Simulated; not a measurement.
# ZrSeS: the cost of one run

Program: an electronic-structure code. Level of theory: DFT PBE, scalar-relativistic, plane waves, PAW. These are calculated values, not measurements.

## (1) The starting structure

Symmetry: P3m1, No. 156, trigonal system. Conventional cell: a = 3.750 Å, b = 3.750 Å, c = 6.235 Å, α = 90.00°, β = 90.00°, γ = 120.00°. Zr (site symmetry 3m) has 3 S at 2.57 Å and 3 Se at 2.70 Å as nearest neighbours. Around Se (site symmetry 3m) lie 3 Zr at 2.70 Å. S (site symmetry 3m) is surrounded by 3 Zr at 2.57 Å.

Structure file:

```
CELL_PARAMETERS angstrom
3.75002 0.00000 0.00000
-1.87501 3.24762 0.00000
0.00000 0.00000 6.23482
ATOMIC_POSITIONS crystal
Zr 0.66667 0.33333 0.01251
Se 0.33333 0.66667 0.75338
S 0.00000 0.00000 0.23411
```

The structure comes from the Materials Project (structure only).

(A quick probe on a coarse mesh, which set the mesh and smearing, is not shown.)

## (3) Full relaxation

input.yaml

```yaml
crystal:
  lattice:
    - [3.7500238339, 0.0, 0.0]
    - [-1.8750119169, 3.2476159049, 0.0]
    - [0.0, 0.0, 6.2348208942]
  atoms:
    - { symbol: Zr, position: [0.66666667, 0.33333333, 0.01250955] }
    - { symbol: Se, position: [0.33333333, 0.66666667, 0.75337843] }
    - { symbol: S, position: [0.0, 0.0, 0.23411203] }
basis:
  ecutwfc: 420
kpoints:
  mp_grid: { grid: [9, 9, 6] }
hamiltonian:
  xc: pbe
scf:
  occupations: { method: gaussian, width: 0.02 }
output:
  forces: true
  stress: true
  eigenvalues: true
relax:
  adjacent_minimum: "off"
  f_tol: 0.005
  max_steps: 80
  cell: { stress_tol: 0.05 }
```

Q: Estimate wall time and peak memory on 1 thread of an Arm CPU, shared host.

About 3.2 min, with a peak of 0.44 GiB.
